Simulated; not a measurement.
# C2H6O2Si: single points with varied inputs

Aim: run C2H6O2Si under a spread of inputs, and see what each costs and gives.

Method: the settings change from run to run; program: unnamed code, Gaussian basis.

### 1 The molecule

The geometry comes from an earlier relaxation with PBE0-D4 in a triple-zeta def2 set; it is a stationary point, not always the lowest conformer.

SMILES `OC1CO[SiH2]1`, 11 atoms, charge 0, spin multiplicity 1.

Atoms are counted from 1 here; the program's logs count them from 0.

Bond lengths: O1–C2 1.414 Å, O1–H6 0.960 Å, C2–C3 1.543 Å, C2–Si5 1.902 Å, C2–H7 1.096 Å, C3–O4 1.447 Å, C3–H8 1.093 Å, C3–H9 1.093 Å, O4–Si5 1.666 Å, Si5–H10 1.489 Å, Si5–H11 1.488 Å. Angles: C2–O1–H6 108.8°, O1–C2–C3 110.3°, O1–C2–Si5 119.8°, O1–C2–H7 111.5°, C3–C2–Si5 82.1°, C3–C2–H7 112.0°, Si5–C2–H7 117.2°, C2–C3–O4 102.6°, C2–C3–H8 114.1°, C2–C3–H9 110.2°, O4–C3–H8 109.5°, O4–C3–H9 110.6°, H8–C3–H9 109.7°, C3–O4–Si5 93.8°, C2–Si5–O4 81.4°, C2–Si5–H10 119.9°, C2–Si5–H11 116.2°, O4–Si5–H10 113.4° and more.

### 2 wB97X/x2c-TZVPPall

This run has charge +1, multiplicity 2, restricted open-shell orbitals, density fitting with cc-pVTZ-jkfit, finite nuclei, the search for lower states set to full.

in.yaml reads:

```yaml
crystal:
  periodic: [false, false, false]
  atoms:
    - {symbol: O, position_ang: [-1.531091, 0.975447, 0.144756]}
    - {symbol: C, position_ang: [-0.167265, 0.634405, 0.293145]}
    - {symbol: C, position_ang: [-0.029740, -0.731369, 0.998057]}
    - {symbol: O, position_ang: [0.702443, -1.514786, 0.026467]}
    - {symbol: Si, position_ang: [0.732164, -0.291271, -1.103274]}
    - {symbol: H, position_ang: [-1.596840, 1.742254, -0.428967]}
    - {symbol: H, position_ang: [0.390090, 1.421903, 0.812360]}
    - {symbol: H, position_ang: [0.532323, -0.694669, 1.934489]}
    - {symbol: H, position_ang: [-1.016782, -1.165576, 1.177108]}
    - {symbol: H, position_ang: [2.108971, 0.117142, -1.496592]}
    - {symbol: H, position_ang: [-0.059072, -0.550479, -2.337050]}
basis:
  gaussian: {orbitals: x2c-TZVPPall, fitting: {mean_field: cc-pVTZ-jkfit}, nuclear_model: gaussian}
total_charge: 1
magnetization: {spin_polarized: false, initial_magnetization: 1}
hamiltonian: {xc: {name: wB97X}}
scf: {lower_state_search: full}
output: {forces: true}
```

Command:

```
dft run in.yaml --threads 4 --pin off --events-out ev --progress --plain --max-ram 10444MiB
```

Log, cut to the lines that bear on the results:

```text
Functional definition: wB97X
  name "wB97X"
  cite "Chai & Head-Gordon, J. Chem. Phys. 128, 084106 (2008) doi:10.1063/1.2834918"
  cite "Becke, J. Chem. Phys. 107, 8554 (1997) doi:10.1063/1.475007"
[...]
  # The coefficients of nought are those of the uniform gas.
[...]
      + exact_x_lr(omega)
[...]
      + integral(e_c_pw_opposite_spin*poly(b97_u_opposite, 1, cos1, cos2, cos3, cos4))
617 factors; integrals over basis functions are off by at most 9.9e-1 eV
617 factors; integrals over basis functions are off by at most 4.5e-7 eV
[...]
mean field -14154.96450272 eV, -520.1853508955 hartree, gradient 5.2e-5 eV, S^2 0.750000; 11 other end points of the search recorded, 0 dependent functions left out
[...]
reference -14154.96446995 eV, -520.1853496913 hartree; 24, 23 occupied and 226, 227 virtual orbitals, 617 factors
Total energy: -14154.96446995 eV, -520.1853496913 hartree
Relativity: scalar
Atom 0 at    -1.531091     0.975447     0.144756 Å, force     2.992932    -1.298650    -0.607689 eV/Å
Atom 1 at    -0.167265     0.634405     0.293145 Å, force    -4.050129     0.950463     3.537559 eV/Å
Atom 2 at    -0.029740    -0.731369     0.998057 Å, force    -0.415222    -0.481752    -0.181296 eV/Å
Atom 3 at     0.702443    -1.514786     0.026467 Å, force    -0.079508     1.135675    -0.527280 eV/Å
Atom 4 at     0.732164    -0.291271    -1.103274 Å, force     1.926868    -2.821537    -2.185611 eV/Å
Atom 5 at    -1.596840     1.742254    -0.428967 Å, force    -0.312637     0.852730     0.125798 eV/Å
Atom 6 at     0.390090     1.421903     0.812360 Å, force     0.461714     0.510391    -0.926041 eV/Å
Atom 7 at     0.532323    -0.694669     1.934489 Å, force     0.077596     0.329086    -0.113529 eV/Å
Atom 8 at    -1.016782    -1.165576     1.177108 Å, force     0.064066     0.056727    -0.044892 eV/Å
Atom 9 at     2.108971     0.117142    -1.496592 Å, force    -0.360681     0.385853     0.437638 eV/Å
Atom 10 at    -0.059072    -0.550479    -2.337050 Å, force    -0.304998     0.381013     0.485344 eV/Å
Dipole moment:    -0.129216     0.898761    -0.086816 e Å
```

Run time: 64 s. Hardware: 4 threads of Arm Neoverse V1, shared host; peak memory 1.1 GiB.

Largest force 5.461 eV/Å.

### 3 SPW92/aug-pcseg-2

in.yaml, as its differences from that of step 2:

```diff
@@ -15,7 +15,3 @@
 basis:
-  gaussian: {orbitals: x2c-TZVPPall, fitting: {mean_field: cc-pVTZ-jkfit}, nuclear_model: gaussian}
-total_charge: 1
-magnetization: {spin_polarized: false, initial_magnetization: 1}
-hamiltonian: {xc: {name: wB97X}}
-scf: {lower_state_search: full}
-output: {forces: true}
+  gaussian: {orbitals: aug-pcseg-2}
+hamiltonian: {xc: {name: SPW92}}
```

Launched as before.

Log:

```text
Functional definition: SPW92
  name "SPW92"
  cite "Dirac, Proc. Camb. Phil. Soc. 26, 376 (1930) doi:10.1017/S0305004100016108"
  cite "Slater, Phys. Rev. 81, 385 (1951) doi:10.1103/PhysRev.81.385"
  cite "Perdew & Wang, Phys. Rev. B 45, 13244 (1992) doi:10.1103/PhysRevB.45.13244"
  exchange = slater_x
  correlation = pw_c
1498 factors; their error is unknown
mean field evaluation 1: about -14051.4023 eV, gradient 8.2e1 eV
mean field evaluation 2: about -13956.8444 eV, gradient 2.2e2 eV
mean field evaluation 4: about -14064.1096 eV, gradient 2.8e1 eV
mean field evaluation 8: about -14065.4673 eV, gradient 2.1e-1 eV
mean field evaluation 16: about -14065.4106 eV, gradient 1.8e-4 eV
mean field -14065.41063939 eV, -516.8943071197 hartree, gradient 4.6e-5 eV, S^2 0.000000; 0 other end points of the search recorded, 0 dependent functions left out
reference -14065.41070789 eV, -516.8943096370 hartree; 24, 24 occupied and 348, 348 virtual orbitals, 1498 factors
Total energy: -14065.41070789 eV, -516.8943096370 hartree
```

Run time: 3.8 s. Hardware: 4 threads of Arm Neoverse V1, shared host; peak memory 0.64 GiB.

### 4 BLYP/aug-cc-pVDZ

Set apart from the defaults: D3(BJ) with three-body dispersion, the search for lower states set to off.

in.yaml, as its differences from that of step 3:

```diff
@@ -15,3 +15,5 @@
 basis:
-  gaussian: {orbitals: aug-pcseg-2}
-hamiltonian: {xc: {name: SPW92}}
+  gaussian: {orbitals: aug-cc-pVDZ}
+hamiltonian: {xc: {name: BLYP}, dispersion: d3bjatm}
+scf: {lower_state_search: off}
+output: {forces: true}
```

Launched as before.

Log, cut to the lines that bear on the results:

```text
Functional definition: BLYP
  name "BLYP"
  cite "Becke, Phys. Rev. A 38, 3098 (1988) doi:10.1103/PhysRevA.38.3098"
  cite "Lee, Yang & Parr, Phys. Rev. B 37, 785 (1988) doi:10.1103/PhysRevB.37.785"
[...]
1517 factors; their error is unknown
[...]
mean field -14141.62938655 eV, -519.6952944152 hartree, gradient 3.0e-6 eV, S^2 0.000000; 0 other end points of the search recorded, 0 dependent functions left out
[...]
reference -14141.62987988 eV, -519.6953125447 hartree; 24, 24 occupied and 149, 149 virtual orbitals, 1517 factors
Total energy: -14142.11136439 eV, -519.7130067741 hartree
Atom 0 at    -1.531091     0.975447     0.144756 Å, force    -0.936029    -0.267359     0.268168 eV/Å
Atom 1 at    -0.167265     0.634405     0.293145 Å, force     0.502957     0.109230     0.095706 eV/Å
Atom 2 at    -0.029740    -0.731369     0.998057 Å, force    -0.372889     0.125234     0.685798 eV/Å
Atom 3 at     0.702443    -1.514786     0.026467 Å, force     0.432117    -1.795851     0.581052 eV/Å
Atom 4 at     0.732164    -0.291271    -1.103274 Å, force     0.324116     1.086179    -1.618514 eV/Å
Atom 5 at    -1.596840     1.742254    -0.428967 Å, force    -0.114152     0.576266    -0.401667 eV/Å
Atom 6 at     0.390090     1.421903     0.812360 Å, force     0.224955     0.331186     0.195684 eV/Å
Atom 7 at     0.532323    -0.694669     1.934489 Å, force     0.222996     0.010105     0.402205 eV/Å
Atom 8 at    -1.016782    -1.165576     1.177108 Å, force    -0.399908    -0.191910     0.106352 eV/Å
Atom 9 at     2.108971     0.117142    -1.496592 Å, force     0.282602     0.072532    -0.076406 eV/Å
Atom 10 at    -0.059072    -0.550479    -2.337050 Å, force    -0.166765    -0.055612    -0.238378 eV/Å
Dipole moment:     0.064011     0.457656    -0.076235 e Å
Checks for a lower state left out: stability, starts, cluster_reference, orbital_swaps, neighbouring_geometries, increment
```

Run time: 1.9 s. Hardware: 4 threads of Arm Neoverse V1, shared host.

Largest force 1.976 eV/Å, dipole 2.25 D.

### 5 CCSD(T)/6-31G*

This run has atoms shaken by 0.08 Å, high accuracy.

in.yaml reads:

```yaml
crystal:
  periodic: [false, false, false]
  atoms:
    - {symbol: O, position_ang: [-1.584466, 1.018687, 0.267161]}
    - {symbol: C, position_ang: [-0.105750, 0.519308, 0.299430]}
    - {symbol: C, position_ang: [-0.028118, -0.684588, 1.045039]}
    - {symbol: O, position_ang: [0.738148, -1.507339, -0.080042]}
    - {symbol: Si, position_ang: [0.738094, -0.373994, -1.189314]}
    - {symbol: H, position_ang: [-1.595940, 1.655769, -0.359745]}
    - {symbol: H, position_ang: [0.367905, 1.434322, 0.788955]}
    - {symbol: H, position_ang: [0.531281, -0.822090, 1.934388]}
    - {symbol: H, position_ang: [-1.031171, -1.120816, 1.094136]}
    - {symbol: H, position_ang: [2.032596, 0.091255, -1.510232]}
    - {symbol: H, position_ang: [-0.186548, -0.563823, -2.413922]}
basis:
  gaussian: {orbitals: "6-31G*"}
hamiltonian: {xc: {name: HF}}
correlation: {method: ccsd_t}
accuracy: high
```

Launched as before.

Log, cut to the lines that bear on the results:

```text
Functional definition: HF
  name "HF"
  cite "Fock, Z. Phys. 61, 126 (1930) doi:10.1007/BF01340294"
  parent pbe
[...]
2121 factors; integrals over basis functions are off by at most 3.8e-9 eV
[...]
mean field -14089.98603674 eV, -517.7974363148 hartree, gradient 3.0e-8 eV, S^2 0.000000; 0 other end points of the search recorded, 0 dependent functions left out
9 core orbitals not correlated: weight in the atoms' cores, before any rotation towards them, 1.000 or more for the frozen orbitals, at most 0.000 for the correlated occupied ones
reference -14089.98603674 eV, -517.7974363148 hartree; 15, 15 occupied and 67, 67 virtual orbitals, 2121 factors
second order -18.88645073 eV of doubles, -0.00000000 eV of singles
cycle   1  -19.26118712 eV  change   -3.7e-1 eV  update   1.1e-1
[...]
cycle  22  -19.94664078 eV  change    1.4e-9 eV  update   3.4e-9
perturbative correction -0.56710363 eV, -0.0208406742 hartree
Total energy: -14110.49978116 eV, -518.5513025175 hartree
```

Wall time 11 s (4 threads of Arm Neoverse V1, shared host); peak memory 0.59 GiB.

T1 0.013.

### 6 revPBE/cc-pVTZ-DK

Set apart from the defaults: charge -1, multiplicity 2, high accuracy.

in.yaml reads:

```yaml
crystal:
  periodic: [false, false, false]
  atoms:
    - {symbol: O, position_ang: [-1.531091, 0.975447, 0.144756]}
    - {symbol: C, position_ang: [-0.167265, 0.634405, 0.293145]}
    - {symbol: C, position_ang: [-0.029740, -0.731369, 0.998057]}
    - {symbol: O, position_ang: [0.702443, -1.514786, 0.026467]}
    - {symbol: Si, position_ang: [0.732164, -0.291271, -1.103274]}
    - {symbol: H, position_ang: [-1.596840, 1.742254, -0.428967]}
    - {symbol: H, position_ang: [0.390090, 1.421903, 0.812360]}
    - {symbol: H, position_ang: [0.532323, -0.694669, 1.934489]}
    - {symbol: H, position_ang: [-1.016782, -1.165576, 1.177108]}
    - {symbol: H, position_ang: [2.108971, 0.117142, -1.496592]}
    - {symbol: H, position_ang: [-0.059072, -0.550479, -2.337050]}
basis:
  gaussian: {orbitals: cc-pVTZ-DK}
total_charge: -1
magnetization: {spin_polarized: true, initial_magnetization: 1}
hamiltonian: {xc: {name: revPBE}}
accuracy: high
```

The command is unchanged.

Log, cut to the lines that bear on the results:

```text
Functional definition: revPBE
  name "revPBE"
  cite "Zhang & Yang, Phys. Rev. Lett. 80, 890 (1998) doi:10.1103/PhysRevLett.80.890"
  cite "Perdew, Burke & Ernzerhof, Phys. Rev. Lett. 77, 3865 (1996) doi:10.1103/PhysRevLett.77.3865"
[...]
4316 factors; integrals over basis functions are off by at most 4.5e-9 eV
[...]
mean field -14161.06400937 eV, -520.4095036304 hartree, gradient 3.6e-8 eV, S^2 0.752517; 2 other end points of the search recorded, 0 dependent functions left out
reference -14161.06401459 eV, -520.4095038223 hartree; 25, 24 occupied and 213, 214 virtual orbitals, 4316 factors
Total energy: -14161.06401459 eV, -520.4095038223 hartree
Relativity: scalar
```

Wall time 22 s (4 threads of Arm Neoverse V1, shared host); peak memory 1.7 GiB.

⟨S²⟩ 0.753.

(Continued in part 2 of 2.)
